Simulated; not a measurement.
# Ga3N3Cl: a series of runs

Runs on Ga3N3Cl, each read by itself: gap and moments.

Method: DFT PBE, scalar-relativistic, plane waves, PAW.

2 further runs of the same task are left out: 2 set aside as unsound or not needed.

### Step 1. Starting point

It takes space group P1 (No. 1, triclinic). Conventional cell: a = 3.217 Å, b = 3.217 Å, c = 21.220 Å, α = 90.00°, β = 90.00°, γ = 90.00°. N (site symmetry 1) is surrounded by 2 Ga at 1.97 Å. Ga (site symmetry 1) is surrounded by 4 N at 1.97 Å. Around N (site symmetry 1) lie 4 Ga at 1.94 to 1.97 Å. Around Ga (site symmetry 1) lie 4 N at 1.94 to 2.00 Å. N (site symmetry 1) is surrounded by 4 Ga at 1.99 to 2.00 Å. Around Ga (site symmetry 1) lie 2 N at 1.99 Å and 1 Cl at 2.14 Å. Cl (site symmetry 1) has 1 Ga at 2.14 Å as nearest neighbours.

Structure file:

```cif
data_structure
_symmetry_space_group_name_H-M 'P 1'
_symmetry_Int_Tables_number 1
_cell_length_a 3.2165
_cell_length_b 3.2165
_cell_length_c 21.2198
_cell_angle_alpha 90.000
_cell_angle_beta 90.000
_cell_angle_gamma 90.000
_cell_volume 219.54
loop_
_atom_site_label
_atom_site_type_symbol
_atom_site_fract_x
_atom_site_fract_y
_atom_site_fract_z
_atom_site_occupancy
N1 N 0.00000 0.50000 0.18850 1
Ga1 Ga 0.50000 0.50000 0.24209 1
N2 N 0.50000 0.00000 0.29569 1
Ga2 Ga 0.00000 0.00000 0.34710 1
N3 N 0.00000 0.50000 0.40300 1
Ga3 Ga 0.50000 0.50000 0.45805 1
Cl1 Cl 0.62500 0.75000 0.54968 1
```

### Step 2. Cl at a grid point over the surface, its height relaxed

input.yaml reads:

```yaml
crystal:
  lattice:
    - [3.2165072845, 0.0, 0.0]
    - [0.0, 3.2165072845, 0.0]
    - [0.0, 0.0, 21.2198072894]
  atoms:
    - { symbol: "N", position: [0.0, 0.5, 0.1885031257] }
    - { symbol: Ga, position: [0.5, 0.5, 0.2420948968] }
    - { symbol: "N", position: [0.5, 0.0, 0.295686668] }
    - { symbol: Ga, position: [0.0, 0.0, 0.3470972838] }
    - { symbol: "N", position: [0.0, 0.5, 0.402997064] }
    - { symbol: Ga, position: [0.5, 0.5, 0.4580535137] }
    - { symbol: Cl, position: [0.625, 0.75, 0.5496756765], spin: 1.0 }
basis:
  ecutwfc: 420
kpoints:
  mp_grid: { grid: [8, 8, 1] }
hamiltonian:
  xc: pbe
  pseudopotentials: { kind: paw, paw: { folder: soft_1 } }
scf:
  occupations: { method: gaussian, width: 0.05 }
output:
  forces: true
  eigenvalues: true
  populations: true
magnetization:
  spin_polarized: true
relax:
  adjacent_minimum: "off"
  f_tol: 0.025
  max_steps: 16
  constraints: [{ sites: [0, 1, 2, 3, 4, 5] }, { sites: [6], fix: xy }]
efield:
  axis: 3
  dipole_correction: true
  ramp_width: 0.04
```

Run with:

```bash
$ dft run input.yaml --threads 2 --pin off --max-ram 6144MiB --backend cpu --events-out ev --progress --plain --runs-dir out
```

The program printed (excerpt; [...] marks lines left out):

```text
Warning: RAYON_NUM_THREADS=2 ignored (pool sized by the plan → 2); use --threads N
[...]
Pseudopotentials: kind: paw
Pseudopotential: N, paw, valence charge 5, recommended cutoff 420 eV (normal), <dir>
Pseudopotential: Ga, paw, valence charge 13, recommended cutoff 420 eV (normal), <dir>
Pseudopotential: Cl, paw, valence charge 7, recommended cutoff 420 eV (normal), <dir>
Functional definition: PBE
[...]
Crystal: 7 atoms, lattice volume = 219.538 Å³
Basis set: ecut = 420 eV, 4303 PW (Γ), exchange–correlation on 48×48×288 points (8 copies of the dense FFT grid, shifted against one another)
Bands: 38, of which v1, the nominal top of the filled ones, is band 31 counted from 1 (30 counted from 0)
Symmetry: 1 space group operations
k-points: 34 of 64 (time reversal used)
[...]
Starting moments: Σ|m| = 1 μB on 1 of 7 sites
[...]
SCF iter   1: F=—  HF=-13585.826068 eV  |F-HF|=—  |Δ(HF+E_count)|=         —  Δρ=4.87e-2 (↑4.87e-2 ↓4.80e-2)  dr2=6.95e1  dr2_m=3.75e-2  M=0.661 μB ∫|m|=0.732 μB  β_m=0.30  ethr=3.10e-3  p=0.000 e·Å  D=2.87e-6 V/Å  ΔV_dip=-0.00 eV  dr2_dipole=2.85e1  V_vac-E_F(+/−)=8.57/8.57 eV  ⟨swp⟩=7.5 [...]
spin=Collinear: LDOS preconditioning applied to the charge; magnetization (m = ρ↑ − ρ↓) channel mixes plain (no charge-response kernel on spin).
[...]
spin=Collinear: Resta preconditioning applied to the charge; magnetization (m = ρ↑ − ρ↓) channel mixes plain (no charge-response kernel on spin).
[...]
Dipole field:    D = 0.154547 V/Å  (p = 0.187503 e·Å, saw-weighted, corrected)
Work function:   Φ+ = 4.5897 eV   Φ− = 7.8692 eV
Levels:          The Fermi level and band energies are counted from a zero that moves with the ramp; work functions are not
[...]
--- Forces (eV/Å), atoms counted from 1 ---
  atom   1  N      0.00385709     0.08490341     1.26386968
  atom   2  Ga     0.00635747    -0.04065900    -2.12068712
  atom   3  N      0.00906079    -0.05330949     1.19915701
  atom   4  Ga     0.03631666     0.06733360    -0.62076028
  atom   5  N      0.09176865    -0.12168253     1.54974356
  atom   6  Ga    -0.01552283    -0.17982126    -1.29414228
  atom   7  Cl    -0.13183684     0.24323619     0.02281176
[...]
--- Band table (eV; the first three rows and the last of 68) ---
[...]
--- Relaxed structure (3 steps of the walk, 3 accepted, 0 SCFs on fresh bases) ---
  F+E_penalty+E_count = -13579.73239345 eV   max|allowed force component| = 2.281e-2 eV/Å
  atoms:
    - { symbol: N, position: [0.0, 0.5, 0.1885031257] }
    - { symbol: Ga, position: [0.5, 0.5, 0.24209489680000001] }
    - { symbol: N, position: [0.5, 0.0, 0.295686668] }
    - { symbol: Ga, position: [0.0, 0.0, 0.34709728380000004] }
    - { symbol: N, position: [0.0, 0.5, 0.40299706400000007] }
    - { symbol: Ga, position: [0.5, 0.5, 0.4580535137000001] }
    - { symbol: Cl, position: [0.625, 0.75, 0.5500311679679882] }
--- Löwdin populations: 7 sites ---
  site symbol       q [e]    m [muB]
     0      N      5.3938    -1.2048
     1     Ga     12.2328     0.0344
     2      N      5.7472    -0.0590
     3     Ga     12.2291     0.0093
     4      N      5.7174     0.0071
     5     Ga     12.3876     0.0817
     6     Cl      7.1324     0.0152
  spilling = 0.002618 (of n_electrons = 61.000000)
```

Caution: the run may have ended on a state that is not the lowest.

Wall time 2.3 min (2 threads of Intel Xeon Platinum 8488C (Sapphire Rapids), shared host); peak memory 1.3 GiB.

### Step 3. Cl at a grid point over the surface, its height relaxed

Edit input.yaml of step 2 so:

```diff
@@ -12,3 +12,3 @@
     - { symbol: Ga, position: [0.5, 0.5, 0.4580535137] }
-    - { symbol: Cl, position: [0.625, 0.75, 0.5496756765], spin: 1.0 }
+    - { symbol: Cl, position: [0.75, 0.75, 0.5440205827], spin: 1.0 }
 basis:
@@ -26,2 +26,6 @@
   populations: true
+  write_density: true
+  write_potential: true
+  elf: true
+  volumetric_format: npy
 magnetization:
```

Run with:

```bash
$ dft run input.yaml --threads 2 --pin off --max-ram 6144MiB --backend cpu --events-out ev --progress --plain --runs-dir out
```

The program printed:

```text
Warning: RAYON_NUM_THREADS=2 ignored (pool sized by the plan → 2); use --threads N
Engine: dft, x86_64-unknown-linux-gnu
[... 5 set-up lines as earlier in the session ...]
  parameter kappa = 0.804
  parameter beta = 0.06672455060314922
  exchange = pbe_x(kappa = kappa, mu = beta*pi^2/3)
  correlation = pbe_c(beta = beta)
Crystal: 7 atoms, lattice volume = 219.538 Å³
Basis set: ecut = 420 eV, 4303 PW (Γ), exchange–correlation on 48×48×288 points (8 copies of the dense FFT grid, shifted against one another)
Bands: 38, of which v1, the nominal top of the filled ones, is band 31 counted from 1 (30 counted from 0)
[... 1 set-up line as earlier in the session ...]
k-points: 34 of 64 (time reversal used)
Non-local potential: N, projectors of the file, l = 0: 2, l = 1: 2, l = 2: 1
Non-local potential: Ga, projectors of the file, l = 0: 2, l = 1: 2, l = 2: 3, l = 3: 1
Non-local potential: Cl, projectors of the file, l = 0: 2, l = 1: 2, l = 2: 1
PAW form: soft (Blöchl's): semilocal exchange-correlation on the pseudo side does not see the compensation charge
PAW one-centre angular grid: N, 110 points (default); XC on 64 Gauss nodes
PAW one-centre angular grid: Ga, 590 points (default); XC on 64 Gauss nodes
PAW one-centre angular grid: Cl, 110 points (default); XC on 64 Gauss nodes
Initial density: superposition of atomic densities (neutral atoms: chi_scale 0, normalization atom)
Starting moments: Σ|m| = 1 μB on 1 of 7 sites
Initial wavefunctions: pseudopotential atomic-orbital guess
Functional: x = pbe(κ = 0.804, μ = 0.2195149727645171), c = pbe(β = 0.06672455060314922)
SCF iter   1: F=—  HF=-13585.718752 eV  |F-HF|=—  |Δ(HF+E_count)|=         —  Δρ=4.80e-2 (↑4.80e-2 ↓4.74e-2)  dr2=6.29e1  dr2_m=3.96e-2  M=0.645 μB ∫|m|=0.719 μB  β_m=0.30  ethr=3.10e-3  p=-0.000 e·Å  D=-5.56e-7 V/Å  ΔV_dip=0.00 eV  dr2_dipole=2.44e1  V_vac-E_F(+/−)=8.61/8.61 eV  ⟨swp⟩=7.6  Hψ=12242  notcnv=0  defer=5
efield: sawtooth ramp at fractional position 0.8463 (placed from the atoms, in the widest stretch of the axis that holds none; the zero of the levels goes with the place), width 0.0400; the density the first Hamiltonian is built on has a dipole p = -0.000 e·Å; the dipole correction subtracts the counter field D = -5.56e-7 V/Å, which shifts the + side's vacuum level by +0.00 eV against the − side's; the planar-averaged density in the ramp window peaks in size at 5.5e-6 e/Å³
preconditioner: auto → LDOS  [metal: Δε(μ)=0.009 eV  Ē_g=14.667 eV  σ=0.050 eV  W_gap=0.10  n_scr=42 (ndim 8)  ℏωp=19.6 eV  f_vac=0.519  D(μ)=3.37/eV (n_scr^D=10)]
spin=Collinear: LDOS preconditioning applied to the charge; magnetization (m = ρ↑ − ρ↓) channel mixes plain (no charge-response kernel on spin).
SCF iter   2: F=—  HF=-13580.468206 eV  |F-HF|=—  |Δ(HF+E_count)|=    5.25e0  Δρ=2.29e-2 (↑2.29e-2 ↓2.05e-2)  dr2=1.67e1  dr2_m=8.84e-2  M=0.256 μB ∫|m|=0.376 μB  β_m=0.30  ethr=3.10e-3  p=0.040 e·Å  D=3.32e-2 V/Å  ΔV_dip=-0.71 eV  dr2_dipole=8.29e0  V_vac-E_F(+/−)=7.95/8.66 eV  ⟨swp⟩=3.0  Hψ=5985  notcnv=0  defer=162  κ⁻¹=1.0e0(r=1)
SCF iter   3: F=—  HF=-13579.643824 eV  |F-HF|=—  |Δ(HF+E_count)|=   8.24e-1  Δρ=1.54e-2 (↑1.54e-2 ↓1.25e-2)  dr2=3.58e0  dr2_m=1.25e-1  M=0.005 μB ∫|m|=0.145 μB  β_m=0.30  ethr=3.10e-3  p=0.107 e·Å  D=8.83e-2 V/Å  ΔV_dip=-1.87 eV  dr2_dipole=1.76e0  V_vac-E_F(+/−)=6.70/8.57 eV  ⟨swp⟩=3.6  Hψ=4709  notcnv=0  defer=165  κ⁻¹=3.3e-2(r=2)
SCF iter   4: F=—  HF=-13579.544894 eV  |F-HF|=—  |Δ(HF+E_count)|=   9.89e-2  Δρ=1.27e-2 (↑1.27e-2 ↓1.08e-2)  dr2=1.06e0  dr2_m=6.78e-2  M=0.022 μB ∫|m|=0.099 μB  β_m=0.30  ethr=3.10e-3  p=0.187 e·Å  D=1.54e-1 V/Å  ΔV_dip=-3.26 eV  dr2_dipole=1.24e-1  V_vac-E_F(+/−)=5.05/8.31 eV  ⟨swp⟩=3.4  Hψ=3775  notcnv=0  defer=167  κ⁻¹=1.6e-3(r=3)
[... 53 lines left out ...]
SCF converged after 11 iterations
Magnetization: -1.1838 μB (29.9081 up, 31.0919 down)
Absolute magnetization: 1.3752 μB (∫|ρ↑−ρ↓|, with the PAW one-centre terms)
Spin contamination: 0.0603 ħ² per cell (⟨S²⟩ above its minimum at these occupations)
Per-site moments (μB) at R_I (Å): [(-0.849950678769106, 0.8125014147991798), (-0.006971371596470546, 0.8125014147991798), (-0.047095492126870704, 0.8016302121879936), (0.00012429597998563275, 0.8016302121879936), (0.0030457777082246533, 0.8199702021182754), (0.007323989186867112, 0.8199702021182754), (0.006555854974594401, 0.8989579489004761)]
Free energy (F): -13579.656747 eV
Harris-Foulkes:  -13579.656747 eV  (|F-HF|=2.21e-8)
Internal energy: -13579.651042 eV  (E = F + TS)
E sigma→0 (E₀):  -13579.653894 eV
Entropy (-TS):   -0.005704 eV (-0.815 meV/atom)
Fermi energy:    0.301012 eV
Dipole field:    D = 0.148546 V/Å  (p = 0.180223 e·Å, saw-weighted, corrected)
Work function:   Φ+ = 4.6835 eV   Φ− = 7.8357 eV
Levels:          The Fermi level and band energies are counted from a zero that moves with the ramp; work functions are not
--- Per-component energies (eV) ---
  E_band       = -640.707689
  E_kinetic    = 863.550367
  E_local      = -48777.512029  (includes V_loc(G=0)·N_el)
  E_nonlocal   = -133.412651
  E_hartree    = 24605.431697
  E_xc         = -470.542234
  E_vxc        = -503.704183  (∫ρ·V_xc dr)
  E_paw        = -7027.194472  (= ΣΔE_a)
  E_vpaw       = -1302.007308  (= ΣTr[D̂ρ^β])
  E_aug_tail   = 0.002200  (compensation charges beyond the density's cutoff)
  E_efield     = 0.013386  (sawtooth field / dipole correction)
  E_vefield    = 1.515215  (∫n·V_field dr)
  E_ewald      = 17360.012693
  E_smearing   = -0.005704  (= −TS)
  E_closure    = -0.000000  (closes the sum)
  Σ components = -13579.656747   (vs F -13579.656747, Δ=0.00e0)
--- Forces (eV/Å), atoms counted from 1 ---
  atom   1  N      0.00658847     0.07283291     1.28915150
  atom   2  Ga     0.01171104    -0.03611543    -2.10748161
  atom   3  N      0.01504365    -0.05487774     1.12080825
  atom   4  Ga     0.06407263     0.07427677    -0.54733075
  atom   5  N      0.16939634    -0.16688180     1.32854158
  atom   6  Ga    -0.04396832    -0.07522190    -1.08652957
  atom   7  Cl    -0.22285735     0.18598557     0.00280259
  max |Σ_I F_I| component: 3.80e-5 eV/Å
--- Band table (eV; the first three rows and the last of 68) ---
[... 4 lines left out ...]
--- Relaxed structure (3 steps of the walk, 3 accepted, 0 SCFs on fresh bases) ---
  F+E_penalty+E_count = -13579.65674661 eV   max|allowed force component| = 2.803e-3 eV/Å
  atoms:
    - { symbol: N, position: [0.0, 0.5, 0.1885031257] }
    - { symbol: Ga, position: [0.5, 0.5, 0.24209489680000001] }
    - { symbol: N, position: [0.5, 0.0, 0.295686668] }
    - { symbol: Ga, position: [0.0, 0.0, 0.34709728380000004] }
    - { symbol: N, position: [0.0, 0.5, 0.40299706400000007] }
    - { symbol: Ga, position: [0.5, 0.5, 0.4580535137000001] }
    - { symbol: Cl, position: [0.75, 0.75, 0.5456627840596249] }
--- Löwdin populations: 7 sites ---
  site symbol       q [e]    m [muB]
     0      N      5.3922    -1.2154
     1     Ga     12.2319     0.0346
     2      N      5.7474    -0.0634
     3     Ga     12.2281     0.0058
     4      N      5.7135     0.0037
     5     Ga     12.3949     0.0435
     6     Cl      7.1340     0.0090
  spilling = 0.002589 (of n_electrons = 61.000000)
```

Caution: the run may have ended on a state that is not the lowest.

Run time: 3 min. Hardware: 2 threads of Intel Xeon Platinum 8488C (Sapphire Rapids), shared host; peak memory 1.3 GiB.

Density in a lattice plane of the grid's cell (edges 3.22 and 21.22 Å, at 0.500 of the third edge), which holds N and Ga.

Ten even steps from '0' (0.00 e/Å³) to '9' (29.58 e/Å³):
```
000000
000000
000000
000000
000000
000000
000000
000000
000000
000000
000910
100000
000000
000000
001910
100000
000000
000000
000000
000000
```
Columns run along the first of these edges and rows up along the second, over one cell in 6 and 20 even steps from the bottom left corner. Atoms in the plane (fractional): N at (0.00, 0.19), Ga at (0.50, 0.24), N at (0.00, 0.40), Ga at (0.50, 0.46).

ELF in the same plane.

Values, 12 rows by 6 columns:
```
0.00 0.00 0.00 0.00 0.00 0.00
0.00 0.00 0.00 0.00 0.00 0.00
0.00 0.00 0.00 0.00 0.00 0.00
0.00 0.00 0.00 0.01 0.01 0.01
0.60 0.06 0.09 0.62 0.80 0.79
0.21 0.10 0.20 0.25 0.39 0.45
0.40 0.80 0.38 0.22 0.38 0.83
0.14 0.08 0.03 0.03 0.03 0.08
0.42 0.28 0.11 0.05 0.11 0.28
0.85 0.88 0.49 0.07 0.48 0.88
0.10 0.06 0.01 0.00 0.01 0.06
0.00 0.00 0.00 0.00 0.00 0.00
```
Columns run along the first of these edges and rows up along the second, over one cell in 6 and 12 even steps from the bottom left corner. Atoms in the plane (fractional): N at (0.00, 0.19), Ga at (0.50, 0.24), N at (0.00, 0.40), Ga at (0.50, 0.46).

Both are smooth fields of the valence electrons: close to the nuclei they are not physical.

Spin density (up less down) in a lattice plane of the grid's cell (edges 3.22 and 21.22 Å, at 0.500 of the third edge), which holds N and Ga.

Values in e/Å³, 12 rows by 6 columns:
```
 0.00  0.00  0.00  0.00  0.00  0.00
 0.00  0.00  0.00  0.00  0.00  0.00
 0.00  0.00  0.00  0.00  0.00  0.00
 0.00  0.00  0.00  0.00  0.00  0.00
 0.00  0.00  0.00  0.00  0.00  0.00
 0.00  0.00  0.00  0.00  0.00  0.00
 0.01  0.00  0.00  0.00  0.00  0.00
 0.00  0.00  0.00  0.00  0.00  0.00
 0.00  0.00  0.00 -0.07  0.00  0.00
-0.33 -0.07  0.00  0.00  0.00 -0.08
 0.00  0.00  0.00  0.00  0.00  0.00
 0.00  0.00  0.00  0.00  0.00  0.00
```
Columns run along the first of these edges and rows up along the second, over one cell in 6 and 12 even steps from the bottom left corner. Atoms in the plane (fractional): N at (0.00, 0.19), Ga at (0.50, 0.24), N at (0.00, 0.40), Ga at (0.50, 0.46).

Outside the cores ELF peaks at 0.91 beside N, off the lines to its neighbours, 0.8 Å from N; 0.91 beside Cl, off the lines to its neighbours, 0.8 Å from Cl; 0.90 in the shell around Cl, 0.8 Å from Cl.

[end of part 1 of 2]
